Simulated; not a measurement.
# AlGaN2: the cost of one run

Method: DFT PBE, scalar-relativistic, plane waves, PAW.

8 further runs of the same task are left out: 8 set aside as unsound or not needed. Runs told in other sessions of the task aren't counted.

## Step 1: Starting point

The structure is tetragonal, space group P-4m2 (No. 115). Conventional cell: a = 3.168 Å, b = 3.168 Å, c = 4.463 Å, α = 90.00°, β = 90.00°, γ = 90.00°. Al (site symmetry -4m2) is surrounded by 4 N at 1.91 Å. Ga (site symmetry -4m2) is surrounded by 4 N at 1.97 Å. Around N (site symmetry 2mm) lie 2 Al at 1.91 Å and 2 Ga at 1.97 Å.

Structure file:

```cif
data_structure
_symmetry_space_group_name_H-M 'P 1'
_symmetry_Int_Tables_number 1
_cell_length_a 3.1682
_cell_length_b 3.1682
_cell_length_c 4.4630
_cell_angle_alpha 90.000
_cell_angle_beta 90.000
_cell_angle_gamma 90.000
_cell_volume 44.80
loop_
_atom_site_label
_atom_site_type_symbol
_atom_site_fract_x
_atom_site_fract_y
_atom_site_fract_z
_atom_site_occupancy
Al1 Al 0.50000 0.50000 0.50000 1
Ga1 Ga 0.00000 0.00000 0.00000 1
N1 N 0.50000 0.00000 0.73821 1
N2 N 0.00000 0.50000 0.26179 1
```

It goes back to an entry of the Materials Project, which need not be the stable form.

It is the result of an earlier relaxation at this level (volume 11.20 Å³/atom; gap on the mesh: 2.65 eV).

## Step 2: The scan

Atoms count from 1 in the order of the input.

One atom moved over a plane, all else fixed.

First coordinate, shift of Al1 along [1 0 0]: 11 values from −0.480 Å. Second coordinate, shift of Al1 along [0 0 1]: 11 values from −0.480 Å.

Nothing else is relaxed (all other atoms fixed). Energies count from the relaxed crystal. Points are written as (first, second).

## Step 3: Point (−0.096 Å, −0.480 Å)

The input, input.yaml:

```yaml
crystal:
  lattice:
    - [0.0, 0.0, 4.4629674098]
    - [-3.1681813042, 3.1681813042, 0.0]
    - [-3.1681813042, -3.1681813042, 0.0]
  atoms:
    - { symbol: Al, position: [0.3924482399, 0.5151506481, 0.0151506481] }
    - { symbol: Al, position: [0.5, 0.0, 0.5] }
    - { symbol: Ga, position: [0.0, 0.5, 0.5] }
    - { symbol: Ga, position: [0.0, 1.0, 1.0] }
    - { symbol: "N", position: [0.7382069778, 0.25, 0.25] }
    - { symbol: "N", position: [0.7382069778, 0.75, 0.75] }
    - { symbol: "N", position: [0.2617930222, 0.25, 0.75] }
    - { symbol: "N", position: [0.2617930222, 0.75, 0.25] }
basis:
  ecutwfc: 420
kpoints:
  mp_grid: { grid: [6, 6, 6] }
hamiltonian:
  xc: pbe
  pseudopotentials: { kind: paw, paw: { folder: soft_1 } }
scf:
  occupations: { method: gaussian, width: 0.05 }
output:
  forces: true
  stress: true
  eigenvalues: true
```

Run with:

```bash
> dft run input.yaml --threads 2 --pin off --max-ram 4096MiB --backend cpu --events-out ev --progress --plain --runs-dir out
```

**Question.** How long does this run take on 2 threads of Intel Xeon Platinum 8488C (Sapphire Rapids), shared host, and how much memory does it need?

About 8.5 s, with a peak of 0.48 GiB.
